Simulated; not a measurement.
# Be5Fe: candidate structures, part 3 of 3

Aim: relax 2 candidate structures of Be5Fe by the same steps and rank them by energy.

DFT PBE, scalar-relativistic, plane waves, PAW.

### Step 7. The relaxation (candidate B)

input.yaml

```yaml
crystal:
  lattice:
    - [4.2005252988, 0.0, 0.0]
    - [-2.1002626494, 3.637761618, 0.0]
    - [0.0, 0.0, 3.37365024]
  atoms:
    - { symbol: Be, position: [0.3333333333, 0.6666666667, 0.0] }
    - { symbol: Be, position: [0.6666666667, 0.3333333333, 0.0] }
    - { symbol: Be, position: [0.5, 0.0, 0.5] }
    - { symbol: Be, position: [0.5, 0.5, 0.5] }
    - { symbol: Be, position: [0.0, 0.5, 0.5] }
    - { symbol: Fe, position: [0.0, 0.0, 0.0], spin: 2.18 }
basis:
  ecutwfc: 420
kpoints:
  mp_grid: { grid: [12, 12, 12] }
hamiltonian:
  xc: pbe
scf:
  occupations: { method: gaussian, width: 0.1 }
output:
  forces: true
  stress: true
  eigenvalues: true
  populations: true
magnetization:
  spin_polarized: true
relax:
  adjacent_minimum: "off"
  f_tol: 0.01
  max_steps: 80
  cell: { stress_tol: 0.05 }
```

Launch:

```bash
> dft run input.yaml --threads 1 --pin off --max-ram 2560MiB --backend cpu --events-out ev --progress --plain --runs-dir out
```

Log:

```text
Warning: RAYON_NUM_THREADS=1 ignored (pool sized by the plan → 1); use --threads N
Engine: dft, aarch64-unknown-linux-gnu
Pseudopotentials: kind: paw
Pseudopotential: Be, paw, valence charge 2, recommended cutoff 420 eV (normal), Be.paw
Pseudopotential: Fe, paw, valence charge 16, recommended cutoff 420 eV (normal), Fe.paw
Functional definition: PBE
  parameter kappa = 0.804
  parameter beta = 0.06672455060314922
  exchange = pbe_x(kappa = kappa, mu = beta*pi^2/3)
  correlation = pbe_c(beta = beta)
Crystal: 6 atoms, lattice volume = 51.551 Å³
Basis set: ecut = 420 eV, 977 PW (Γ), exchange–correlation on 60×60×48 points (8 copies of the dense FFT grid, shifted against one another)
Bands: 21, of which v1, the nominal top of the filled ones, is band 13 counted from 1 (12 counted from 0)
Symmetry: 24 space group operations
Space group: P6/mmm (ITA 191), of the structure as read, at distance tolerance 3.7e-5 Å
Magnetic group: BNS 191.233 (UNI 1463), of the structure as read, at distance tolerance 3.7e-5 Å
k-points: 133 of 1728
Non-local potential: Be, projectors of the file, l = 0: 2, l = 1: 2, l = 2: 1
Non-local potential: Fe, projectors of the file, l = 0: 3, l = 1: 2, l = 2: 3, l = 3: 1
PAW form: soft (Blöchl's): semilocal exchange-correlation on the pseudo side does not see the compensation charge
PAW one-centre angular grid: Be, 110 points (default); XC on 64 Gauss nodes
PAW one-centre angular grid: Fe, 590 points (default); XC on 64 Gauss nodes
Initial density: superposition of atomic densities (chi_scale 0.1, normalization cell)
Starting moments: Σ|m| = 2.18 μB on 1 of 6 sites
Initial wavefunctions: pseudopotential atomic-orbital guess
Functional: x = pbe(κ = 0.804, μ = 0.2195149727645171), c = pbe(β = 0.06672455060314922)
SCF iter   1: F=—  HF=-4946.266439 eV  |F-HF|=—  |Δ(HF+E_count)|=         —  Δρ=6.54e-2 (↑4.92e-2 ↓6.54e-2)  dr2=8.49e0  dr2_m=8.97e-2  M=2.071 μB ∫|m|=2.426 μB  β_m=0.30  ethr=3.10e-3  ⟨swp⟩=5.4  Hψ=27659  notcnv=0
Mixer restart at iter 1: flushing history
preconditioner: auto → none  [metal: Δε(μ)=0.017 eV  Ē_g=8.268 eV  σ=0.100 eV  W_gap=0.10  n_scr=8 (ndim 8)  ℏωp=21.9 eV  f_vac=0.000  D(μ)=1.64/eV (n_scr^D=8)  sad-step TF]
SCF iter   2: F=—  HF=-4944.433676 eV  |F-HF|=—  |Δ(HF+E_count)|=    1.83e0  Δρ=2.60e-2 (↑1.87e-2 ↓2.60e-2)  dr2=1.26e0  dr2_m=1.31e-1  M=2.109 μB ∫|m|=2.512 μB  β_m=0.35  ethr=3.10e-3  ⟨swp⟩=2.5  Hψ=12608  notcnv=0  defer=613
SCF iter   3: F=—  HF=-4944.013534 eV  |F-HF|=—  |Δ(HF+E_count)|=   4.20e-1  Δρ=1.81e-2 (↑1.81e-2 ↓8.02e-3)  dr2=1.53e-1  dr2_m=4.27e-2  M=2.081 μB ∫|m|=2.513 μB  β_m=0.48  ethr=3.10e-3  ⟨swp⟩=2.1  Hψ=9236  notcnv=0  defer=628
SCF iter   4: F=—  HF=-4944.331749 eV  |F-HF|=—  |Δ(HF+E_count)|=         —  Δρ=9.79e-3 (↑9.79e-3 ↓5.97e-3)  dr2=1.00e-1  dr2_m=5.32e-3  M=2.036 μB ∫|m|=2.485 μB  β_m=0.48  ethr=5.88e-4  ⟨swp⟩=2.1  Hψ=9997  notcnv=0  defer=628
Mixer restart at iter 4: flushing history
SCF iter   5: F=—  HF=-4944.516866 eV  |F-HF|=—  |Δ(HF+E_count)|=   1.85e-1  Δρ=8.13e-3 (↑8.13e-3 ↓5.88e-3)  dr2=7.19e-2  dr2_m=1.87e-3  M=2.013 μB ∫|m|=2.469 μB  β_m=0.38  ethr=3.85e-4  ⟨swp⟩=2.0  Hψ=11404  notcnv=0  defer=641
SCF iter   6: F=—  HF=-4944.481911 eV  |F-HF|=—  |Δ(HF+E_count)|=   3.50e-2  Δρ=4.34e-3 (↑1.35e-3 ↓4.34e-3)  dr2=1.44e-2  dr2_m=2.34e-3  M=1.986 μB ∫|m|=2.441 μB  β_m=0.45  ethr=2.76e-4  ⟨swp⟩=2.2  Hψ=9484  notcnv=0  defer=638
SCF iter   7: F=—  HF=-4944.511466 eV  |F-HF|=—  |Δ(HF+E_count)|=   2.96e-2  Δρ=4.99e-3 (↑1.08e-3 ↓4.99e-3)  dr2=1.85e-2  dr2_m=2.42e-3  M=1.960 μB ∫|m|=2.419 μB  β_m=0.35  ethr=5.52e-5  ⟨swp⟩=1.0  Hψ=6627  notcnv=0  defer=633
SCF iter   8: F=—  HF=-4944.521889 eV  |F-HF|=—  |Δ(HF+E_count)|=   1.04e-2  Δρ=1.60e-3 (↑1.03e-3 ↓1.60e-3)  dr2=8.54e-4  dr2_m=6.76e-4  M=1.956 μB ∫|m|=2.414 μB  β_m=0.58  ethr=5.52e-5  ⟨swp⟩=2.1  Hψ=7539  notcnv=0  defer=632
SCF iter   9: F=—  HF=-4944.532613 eV  |F-HF|=—  |Δ(HF+E_count)|=   1.07e-2  Δρ=4.96e-4 (↑4.96e-4 ↓4.01e-4)  dr2=8.52e-6  dr2_m=9.13e-5  M=1.923 μB ∫|m|=2.383 μB  β_m=0.79  ethr=3.29e-6  ⟨swp⟩=2.0  Hψ=9648  notcnv=0  defer=634
SCF iter  10: F=—  HF=-4944.532775 eV  |F-HF|=—  |Δ(HF+E_count)|=   1.63e-4  Δρ=6.31e-5 (↑5.83e-5 ↓6.31e-5)  dr2=4.99e-7  dr2_m=1.68e-6  M=1.917 μB ∫|m|=2.376 μB  β_m=0.84  ethr=3.28e-8  ⟨swp⟩=2.1  Hψ=9968  notcnv=0  defer=635
SCF iter  11: F=—  HF=-4944.532777 eV  |F-HF|=—  |Δ(HF+E_count)|=   1.21e-6  Δρ=1.17e-5 (↑4.94e-6 ↓1.17e-5)  dr2=6.30e-8  dr2_m=2.68e-8  M=1.916 μB ∫|m|=2.375 μB  β_m=0.80  ethr=1.92e-9  ⟨swp⟩=2.1  Hψ=8142  notcnv=0  defer=635
SCF iter  12: F=—  HF=-4944.532777 eV  |F-HF|=—  |Δ(HF+E_count)|=   1.91e-8  Δρ=3.34e-6 (↑2.04e-6 ↓3.34e-6)  dr2=5.01e-9  dr2_m=2.73e-9  M=1.916 μB ∫|m|=2.375 μB  β_m=0.80  ethr=2.42e-10  ⟨swp⟩=2.0  Hψ=7804  notcnv=0  defer=635
SCF iter  13: F=-4944.532776 eV  HF=-4944.532777 eV  |F-HF|=7.89e-8  |Δ(HF+E_count)|=   1.19e-8  Δρ=9.29e-6 (↑2.60e-6 ↓9.29e-6)  dr2=8.65e-8  dr2_m=5.71e-9  M=1.916 μB ∫|m|=2.375 μB  ethr=1.93e-11  ⟨swp⟩=6.7  Hψ=21993  notcnv=0
SCF 1 converged in 13 iterations: F = -4944.532776 eV  dr2 = 8.65e-8
relax step   1: F+E_penalty+E_count = -4944.53277647 eV  Δ(F+E_penalty+E_count) = +0.000e0 eV  max|allowed force component| = 2.776e-17 eV/Å  Δτ_max = 0.0000 Å  P = -1.465 GPa  Ω = 51.551 Å³  (13 SCF iters, dr2 threshold 1.00e-7 eV, accepted)
Crystal: 6 atoms, lattice volume = 51.158 Å³
Initial density: handed on by an earlier stage of this run
Starting moments: Σ|m| = 2.18 μB on 1 of 6 sites; this step starts from the density that it was given
Initial wavefunctions: those handed on with the density
iter 1 solved again at ethr=1.50e-5 eV; its pass at ethr=3.10e-3 eV (dr2=3.91e-3 eV) is discarded
SCF iter   1: F=—  HF=-4944.562278 eV  |F-HF|=—  |Δ(HF+E_count)|=         —  Δρ=2.22e-3 (↑2.22e-3 ↓8.50e-4)  dr2=3.91e-3  dr2_m=3.59e-4  M=1.915 μB ∫|m|=2.355 μB  β_m=0.65  ethr=1.50e-5  ⟨swp⟩=1.0  Hψ=31526  notcnv=0
preconditioner: auto → none  [metal: Δε(μ)=0.004 eV  Ē_g=8.389 eV  σ=0.100 eV  W_gap=0.02  n_scr=8 (ndim 8)  ℏωp=22.0 eV  f_vac=0.000  D(μ)=2.00/eV (n_scr^D=20)]
SCF iter   2: F=—  HF=-4944.561826 eV  |F-HF|=—  |Δ(HF+E_count)|=   4.52e-4  Δρ=2.64e-3 (↑2.64e-3 ↓1.36e-3)  dr2=6.21e-3  dr2_m=2.11e-4  M=1.926 μB ∫|m|=2.367 μB  β_m=0.27  ethr=1.50e-5  ⟨swp⟩=2.0  Hψ=10779  notcnv=0
SCF iter   3: F=—  HF=-4944.560943 eV  |F-HF|=—  |Δ(HF+E_count)|=   8.83e-4  Δρ=4.78e-4 (↑4.12e-4 ↓4.78e-4)  dr2=2.40e-4  dr2_m=8.44e-6  M=1.921 μB ∫|m|=2.361 μB  β_m=0.57  ethr=1.50e-5  ⟨swp⟩=2.7  Hψ=9114  notcnv=0
SCF iter   4: F=—  HF=-4944.561310 eV  |F-HF|=—  |Δ(HF+E_count)|=   3.68e-4  Δρ=4.90e-4 (↑3.45e-4 ↓4.90e-4)  dr2=1.94e-5  dr2_m=7.97e-5  M=1.915 μB ∫|m|=2.353 μB  β_m=0.79  ethr=9.23e-7  ⟨swp⟩=2.3  Hψ=9729  notcnv=0  defer=1
SCF iter   5: F=—  HF=-4944.561421 eV  |F-HF|=—  |Δ(HF+E_count)|=   1.10e-4  Δρ=3.38e-4 (↑3.24e-4 ↓3.38e-4)  dr2=1.61e-6  dr2_m=5.06e-5  M=1.911 μB ∫|m|=2.349 μB  β_m=0.89  ethr=7.48e-8  ⟨swp⟩=2.0  Hψ=8800  notcnv=0  defer=1
SCF iter   6: F=—  HF=-4944.561452 eV  |F-HF|=—  |Δ(HF+E_count)|=   3.14e-5  Δρ=2.17e-4 (↑2.17e-4 ↓2.04e-4)  dr2=2.56e-6  dr2_m=2.01e-5  M=1.908 μB ∫|m|=2.345 μB  β_m=0.86  ethr=6.20e-9  ⟨swp⟩=2.2  Hψ=9530  notcnv=0  defer=1
SCF iter   7: F=—  HF=-4944.561455 eV  |F-HF|=—  |Δ(HF+E_count)|=   2.87e-6  Δρ=7.47e-5 (↑7.47e-5 ↓2.14e-5)  dr2=2.49e-6  dr2_m=8.40e-7  M=1.906 μB ∫|m|=2.342 μB  β_m=0.80  ethr=6.20e-9  ⟨swp⟩=2.5  Hψ=9602  notcnv=0  defer=1
SCF iter   8: F=—  HF=-4944.561455 eV  |F-HF|=—  |Δ(HF+E_count)|=   2.17e-7  Δρ=2.54e-5 (↑2.54e-5 ↓1.15e-5)  dr2=5.12e-7  dr2_m=6.71e-8  M=1.906 μB ∫|m|=2.342 μB  β_m=0.83  ethr=6.20e-9  ⟨swp⟩=2.5  Hψ=7883  notcnv=0  defer=1
SCF iter   9: F=—  HF=-4944.561456 eV  |F-HF|=—  |Δ(HF+E_count)|=   6.32e-7  Δρ=1.43e-5 (↑1.43e-5 ↓1.15e-5)  dr2=1.75e-8  dr2_m=7.08e-8  M=1.907 μB ∫|m|=2.342 μB  β_m=0.91  ethr=1.97e-9  ⟨swp⟩=2.1  Hψ=8553  notcnv=0  defer=1
SCF iter  10: F=-4944.561456 eV  HF=-4944.561456 eV  |F-HF|=8.07e-9  |Δ(HF+E_count)|=   1.73e-8  Δρ=4.09e-6 (↑7.99e-7 ↓4.09e-6)  dr2=8.99e-9  dr2_m=1.44e-9  M=1.907 μB ∫|m|=2.342 μB  ethr=6.73e-11  ⟨swp⟩=2.7  Hψ=19603  notcnv=0
SCF 2 converged in 10 iterations: F = -4944.561456 eV  dr2 = 8.99e-9
relax step   2: F+E_penalty+E_count = -4944.56145577 eV  Δ(F+E_penalty+E_count) = -2.868e-2 eV  max|allowed force component| = 1.205e-31 eV/Å  Δτ_max = 0.0000 Å  P = -0.448 GPa  Ω = 51.158 Å³  energy of the carried Pulay correction = +1.329e-4 eV  (10 SCF iters, dr2 threshold 6.00e-7 eV, accepted)
Crystal: 6 atoms, lattice volume = 51.000 Å³
Basis set: ecut = 420 eV, 971 PW (Γ), exchange–correlation on 60×60×48 points (8 copies of the dense FFT grid, shifted against one another)
iter 1 solved again at ethr=1.62e-6 eV; its pass at ethr=3.10e-3 eV (dr2=4.22e-4 eV) is discarded
SCF iter   1: F=—  HF=-4944.562690 eV  |F-HF|=—  |Δ(HF+E_count)|=         —  Δρ=8.34e-4 (↑8.34e-4 ↓2.01e-4)  dr2=4.56e-4  dr2_m=6.81e-5  M=1.903 μB ∫|m|=2.334 μB  β_m=0.65  ethr=1.62e-6  ⟨swp⟩=2.0  Hψ=30394  notcnv=0
preconditioner: auto → none  [metal: Δε(μ)=0.000 eV  Ē_g=8.410 eV  σ=0.100 eV  W_gap=0.00  n_scr=8 (ndim 8)  ℏωp=22.1 eV  f_vac=0.000  D(μ)=2.02/eV (n_scr^D=20)]
SCF iter   2: F=—  HF=-4944.562624 eV  |F-HF|=—  |Δ(HF+E_count)|=   6.61e-5  Δρ=8.72e-4 (↑8.72e-4 ↓5.03e-4)  dr2=7.42e-4  dr2_m=1.69e-5  M=1.907 μB ∫|m|=2.338 μB  β_m=0.27  ethr=1.62e-6  ⟨swp⟩=2.0  Hψ=9110  notcnv=0
SCF iter   3: F=—  HF=-4944.562524 eV  |F-HF|=—  |Δ(HF+E_count)|=   9.96e-5  Δρ=2.12e-4 (↑8.27e-5 ↓2.12e-4)  dr2=1.88e-5  dr2_m=5.30e-6  M=1.905 μB ∫|m|=2.335 μB  β_m=0.65  ethr=1.62e-6  ⟨swp⟩=2.8  Hψ=8954  notcnv=0
SCF iter   4: F=—  HF=-4944.562566 eV  |F-HF|=—  |Δ(HF+E_count)|=   4.17e-5  Δρ=1.19e-4 (↑9.06e-5 ↓1.19e-4)  dr2=7.51e-7  dr2_m=5.06e-6  M=1.902 μB ∫|m|=2.332 μB  β_m=0.83  ethr=7.25e-8  ⟨swp⟩=2.0  Hψ=8857  notcnv=0
SCF iter   5: F=—  HF=-4944.562576 eV  |F-HF|=—  |Δ(HF+E_count)|=   1.02e-5  Δρ=7.74e-5 (↑7.74e-5 ↓2.54e-5)  dr2=1.17e-6  dr2_m=1.05e-6  M=1.900 μB ∫|m|=2.330 μB  β_m=0.90  ethr=2.89e-9  ⟨swp⟩=2.7  Hψ=9774  notcnv=0
SCF iter   6: F=—  HF=-4944.562575 eV  |F-HF|=—  |Δ(HF+E_count)|=   6.78e-7  Δρ=2.18e-5 (↑1.30e-5 ↓2.18e-5)  dr2=5.57e-7  dr2_m=1.14e-8  M=1.900 μB ∫|m|=2.329 μB  β_m=0.88  ethr=2.89e-9  ⟨swp⟩=2.0  Hψ=7868  notcnv=0
SCF iter   7: F=-4944.562575 eV  HF=-4944.562576 eV  |F-HF|=1.10e-7  |Δ(HF+E_count)|=   2.37e-7  Δρ=1.03e-5 (↑3.74e-6 ↓1.03e-5)  dr2=1.19e-7  dr2_m=5.41e-9  M=1.900 μB ∫|m|=2.330 μB  ethr=2.14e-9  ⟨swp⟩=2.2  Hψ=18128  notcnv=0
SCF 3 converged in 7 iterations: F = -4944.562575 eV  dr2 = 1.19e-7
relax step   3: F+E_penalty+E_count = -4944.56257540 eV  Δ(F+E_penalty+E_count) = -1.120e-3 eV  max|allowed force component| = 2.159e-17 eV/Å  Δτ_max = 0.0000 Å  P = -0.032 GPa  Ω = 51.000 Å³  energy of the carried Pulay correction = +1.805e-4 eV  (7 SCF iters, dr2 threshold 6.00e-7 eV, accepted)
[... 10 lines left out ...]
relax step   4: F+E_penalty+E_count = -4944.56258491 eV  Δ(F+E_penalty+E_count) = -9.503e-6 eV  max|allowed force component| = 1.503e-17 eV/Å  Δτ_max = 0.0000 Å  P = +0.011 GPa  Ω = 50.982 Å³  energy of the carried Pulay correction = +1.845e-4 eV  (6 SCF iters, dr2 threshold 2.89e-8 eV, accepted)
Initial wavefunctions: pseudopotential atomic-orbital guess (no wavefunctions were taken with the density)
iter 1 solved again at ethr=1.82e-8 eV; its pass at ethr=3.10e-3 eV (dr2=4.73e-6 eV) is discarded
SCF iter   1: F=—  HF=-4944.562423 eV  |F-HF|=—  |Δ(HF+E_count)|=         —  Δρ=7.98e-5 (↑7.98e-5 ↓6.99e-5)  dr2=2.60e-7  dr2_m=1.64e-8  M=1.899 μB ∫|m|=2.329 μB  β_m=0.65  ethr=1.82e-8  ⟨swp⟩=3.1  Hψ=42033  notcnv=0
preconditioner: auto → none  [metal: Δε(μ)=0.004 eV  Ē_g=8.412 eV  σ=0.100 eV  W_gap=0.02  n_scr=8 (ndim 8)  ℏωp=22.1 eV  f_vac=0.000  D(μ)=2.04/eV (n_scr^D=20)]
SCF iter   2: F=—  HF=-4944.562441 eV  |F-HF|=—  |Δ(HF+E_count)|=   1.87e-5  Δρ=2.80e-5 (↑2.80e-5 ↓2.45e-5)  dr2=3.37e-8  dr2_m=2.53e-9  M=1.899 μB ∫|m|=2.329 μB  β_m=0.65  ethr=1.00e-9  ⟨swp⟩=1.0  Hψ=5646  notcnv=0
SCF iter   3: F=—  HF=-4944.562444 eV  |F-HF|=—  |Δ(HF+E_count)|=   2.47e-6  Δρ=2.48e-6 (↑2.48e-6 ↓1.72e-6)  dr2=6.32e-9  dr2_m=1.20e-10  M=1.899 μB ∫|m|=2.329 μB  β_m=0.52  ethr=1.30e-10  ⟨swp⟩=2.6  Hψ=8011  notcnv=0
SCF iter   4: F=—  HF=-4944.562444 eV  |F-HF|=—  |Δ(HF+E_count)|=  6.35e-10  Δρ=8.20e-7 (↑8.20e-7 ↓7.24e-7)  dr2=6.83e-11  dr2_m=2.21e-10  M=1.899 μB ∫|m|=2.328 μB  β_m=0.68  ethr=2.43e-11  ⟨swp⟩=2.8  Hψ=8843  notcnv=0
SCF iter   5: F=—  HF=-4944.562443 eV  |F-HF|=—  |Δ(HF+E_count)|=   5.58e-7  Δρ=4.93e-7 (↑4.93e-7 ↓2.60e-7)  dr2=8.54e-11  dr2_m=4.01e-11  M=1.899 μB ∫|m|=2.328 μB  β_m=0.84  ethr=1.00e-12  ⟨swp⟩=2.0  Hψ=8983  notcnv=0
SCF iter   6: F=—  HF=-4944.562443 eV  |F-HF|=—  |Δ(HF+E_count)|=  2.46e-11  Δρ=2.01e-7 (↑1.65e-7 ↓2.01e-7)  dr2=1.14e-11  dr2_m=1.47e-11  M=1.899 μB ∫|m|=2.328 μB  β_m=0.92  ethr=1.00e-12  ⟨swp⟩=1.5  Hψ=6405  notcnv=0
SCF iter   7: F=-4944.562443 eV  HF=-4944.562443 eV  |F-HF|=2.64e-11  |Δ(HF+E_count)|=  2.46e-11  Δρ=2.13e-7 (↑6.40e-8 ↓2.13e-7)  dr2=3.43e-11  dr2_m=6.86e-12  M=1.899 μB ∫|m|=2.328 μB  ethr=1.00e-12  ⟨swp⟩=2.2  Hψ=16223  notcnv=0
SCF 5 converged in 7 iterations: F = -4944.562443 eV  dr2 = 3.43e-11
relax step   5: F+E_penalty+E_count = -4944.56244331 eV  Δ(F+E_penalty+E_count) = +1.416e-4 eV  max|allowed force component| = 1.503e-17 eV/Å  Δτ_max = 0.0000 Å  P = +0.008 GPa  Ω = 50.982 Å³  stress off target by 2.07e-2 GPa  SCF on the basis re-selected at this cell (its energy is not comparable with the rows above)  (7 SCF iters)
basis re-selected at this cell: Δ(F+E_penalty+E_count) = +1.416e-4 eV, ΔP = -0.003 GPa vs the last step (what re-selecting the basis moved, of the pressure what is left beyond the Pulay correction that the steps carried, after the strain that the cell walked since its last selection, with what the two solves' SCF thresholds leave and, on support functions, any second-order correction that the steps lacked; it is no measure of the basis error at this ecutwfc). This SCF's stress stands 2.07e-2 GPa from its target on what of the cell is left free (relax.cell.stress_tol is 5.00e-2 GPa) and its largest allowed force component is 1.50e-17 eV/Å (relax.f_tol is 1.00e-2 eV/Å): within both
SCF converged after 7 iterations
Magnetization: 1.8993 μB (13.9496 up, 12.0504 down)
Absolute magnetization: 2.3295 μB (∫|ρ↑−ρ↓|, with the PAW one-centre terms)
Spin contamination: 0.1193 ħ² per cell (⟨S²⟩ above its minimum at these occupations)
Per-site moments (μB) at R_I (Å): [(-0.014379122942088493, 0.8618073984601731), (-0.0143791229420885, 0.8618073984601731), (-0.016435631765314093, 0.8550872473279649), (-0.01643563176531398, 0.8550872473279649), (-0.01643563176531403, 0.8550872473279649), (1.9856729739016468, 0.987369704850832)]
Free energy (F): -4944.562443 eV
Harris-Foulkes:  -4944.562443 eV  (|F-HF|=2.64e-11)
Internal energy: -4944.552258 eV  (E = F + TS)
E sigma→0 (E₀):  -4944.557351 eV
Entropy (-TS):   -0.010186 eV (-1.698 meV/atom)
Fermi energy:    9.658377 eV
--- Per-component energies (eV) ---
  E_band       = -301.439083
  E_kinetic    = 456.046622
  E_local      = -3198.884031  (includes V_loc(G=0)·N_el)
  E_nonlocal   = 242.684138
  E_hartree    = 1380.396155
  E_xc         = -217.008273
  E_vxc        = -255.989987  (∫ρ·V_xc dr)
  E_paw        = -1664.473843  (= ΣΔE_a)
  E_vpaw       = -306.088543  (= ΣTr[D̂ρ^β])
  E_aug_tail   = 0.000790  (compensation charges beyond the density's cutoff)
  E_ewald      = -1943.313818
  E_smearing   = -0.010186  (= −TS)
  E_closure    = 0.000000  (closes the sum)
  Σ components = -4944.562443   (vs F -4944.562443, Δ=0.00e0)
--- Forces (eV/Å), atoms counted from 1 ---
  atom   1  Be     0.00000000     0.00000000    -0.00000000
  atom   2  Be     0.00000000    -0.00000000     0.00000000
  atom   3  Be     0.00000000     0.00000000     0.00000000
  atom   4  Be    -0.00000000     0.00000000     0.00000000
  atom   5  Be     0.00000000     0.00000000     0.00000000
  atom   6  Fe    -0.00000000    -0.00000000     0.00000000
  max |Σ_I F_I| component: 4.63e-18 eV/Å
--- Stress (GPa, compression-positive) ---
        0.001505       0.000000      -0.000000
        0.000000       0.001505       0.000000
       -0.000000       0.000000       0.020737
  P = ⅓ Tr σ = 0.0079 GPa (0.079 kbar)
--- Band table (eV; the first three rows and the last of 266) ---
  k-point 0 ↑: bands = ["-78.3033", "-44.5719", "-44.2367", "-44.2367", "-0.4113", "6.0964", "6.0964", "6.1634", "6.9826", "7.0961", "7.7259", "7.7259", "8.5516", "8.5516", "11.6537", "11.6537", "13.7207", "15.5239", "15.8470", "17.1091", "17.1091"]
  k-point 1 ↑: bands = ["-78.3032", "-44.5723", "-44.2367", "-44.2367", "-0.3439", "6.1051", "6.1051", "6.1604", "6.4171", "7.4226", "7.5539", "7.5539", "8.8094", "8.8094", "11.6585", "11.6585", "14.0138", "15.6177", "15.7572", "16.9175", "16.9175"]
  k-point 2 ↑: bands = ["-78.3032", "-44.5734", "-44.2366", "-44.2366", "-0.1423", "5.5704", "6.1294", "6.1294", "6.1520", "7.2745", "7.2745", "7.6863", "9.3473", "9.3473", "11.6727", "11.6727", "14.5329", "15.5325", "16.0945", "16.4605", "16.4605"]
  k-point 132 ↓: bands = ["-76.0280", "-42.1513", "-42.1513", "-42.0749", "3.8921", "3.8921", "4.6409", "4.6409", "5.7658", "6.3012", "9.4578", "9.4578", "9.7304", "9.7304", "10.4382", "14.5431", "14.5431", "16.6858", "17.5800", "17.5800", "20.3393"]
--- Relaxed structure (4 steps of the walk, 4 accepted, 1 SCFs on fresh bases) ---
  F+E_penalty+E_count = -4944.56244331 eV   max|allowed force component| = 1.503e-17 eV/Å   (the final SCF, on the basis selected at the relaxed cell)
  cell:  # Å, volume = 50.9817 Å³
    - [4.145877562802271, -2.3186054288504917e-33, -1.1321315570559042e-36]
    - [-2.0729387814011355, 3.5904352903666616, 2.5269751562008308e-36]
    - [-9.092710143334572e-37, 1.8185420286669145e-36, 3.424922675563102]
  atoms:
    - { symbol: Be, position: [0.3333333333333333, 0.6666666666666667, 0.0] }
    - { symbol: Be, position: [0.6666666666666667, 0.3333333333333333, 3.132146144639292e-53] }
    - { symbol: Be, position: [0.5, -5.30805915757712e-35, 0.5] }
    - { symbol: Be, position: [0.5, 0.5, 0.5] }
    - { symbol: Be, position: [-1.6964407814658426e-38, 0.5, 0.5] }
    - { symbol: Fe, position: [-5.650407251085045e-35, -5.418356490721584e-35, 0.0] }
--- Löwdin populations: 6 sites ---
  site symbol       q [e]    m [muB]
     0     Be      1.1956    -0.0048
     1     Be      1.1956    -0.0048
     2     Be      1.2417    -0.0010
     3     Be      1.2417    -0.0010
     4     Be      1.2417    -0.0010
     5     Fe     16.3088     2.0303
  spilling = 0.137496 (of n_electrons = 26.000000)
```

Wall time 1.7 min (1 thread of Arm Neoverse V2, shared host); peak memory 0.5 GiB.

Relaxation path:

```
step  E - E(step 1) (eV/cell)  largest force component (eV/Å)  pressure (GPa)  volume (Å³)
   1                   0.0000                          0.0000           -1.46        51.55
   2                  -0.0287                          0.0000           -0.45        51.16
   3                  -0.0298                          0.0000           -0.03        51.00
   4                  -0.0298                          0.0000            0.01        50.98
   5                  -0.0297                          0.0000            0.01        50.98
```

Step 1 is the start. Step 5 repeats the geometry before it on a plane-wave basis chosen anew for that cell, so its energy need not be comparable with the rows above.

|  | before | after | change |
| --- | --- | --- | --- |
| a (Å) | 4.201 | 4.146 | -1.3 % |
| b (Å) | 4.201 | 4.146 | -1.3 % |
| c (Å) | 3.374 | 3.425 | +1.5 % |
| volume (Å³/atom) | 8.59 | 8.50 | -1.1 % |
| shortest distance (Å) | 2.077 | 2.073 | -0.2 % |
| space group (0.01 Å) | P6/mmm | P6/mmm | same |

Forces and stress were held to the start's 24 operations: a distortion of lower symmetry was not tested.

Per atom:

```
atom  moment in the atom's sphere (μB)  Löwdin electrons
 Be1                             -0.01              1.20
 Be2                             -0.01              1.20
 Be3                             -0.02              1.24
 Be4                             -0.02              1.24
 Be5                             -0.02              1.24
 Fe6                              1.99             16.31
```

The Löwdin counts miss 3.57 of the 26 electrons, which the atomic orbitals do not span, so they are no charges.

### Step 8. What came out

This closing draws on all 3 parts.

Formation energies count from the elements, computed with the same settings in runs not shown here.

```
candidate                                                             start  space group at the end  atoms  volume (Å³/atom)  energy above the lowest (meV/atom)  gap on the mesh (eV)  formation energy (eV/atom)  largest moment (μB)
        A  structure listed in a database for this formula (F-43m, No. 216)                   F-43m      6              8.24                                 0.0                  0.00                      -0.087                 1.35
        B                                      CaCu5 type (P6/mmm, No. 191)                  P6/mmm      6              8.50                                46.0                  0.00                      -0.041                 1.99
```

The lowest is A, in F-43m; B follows 46 meV/atom higher. Other structures, not tried here, may lie lower. With -0.09 eV/atom the lowest lies under the elements, which doesn't yet make it stable against other compounds of them.
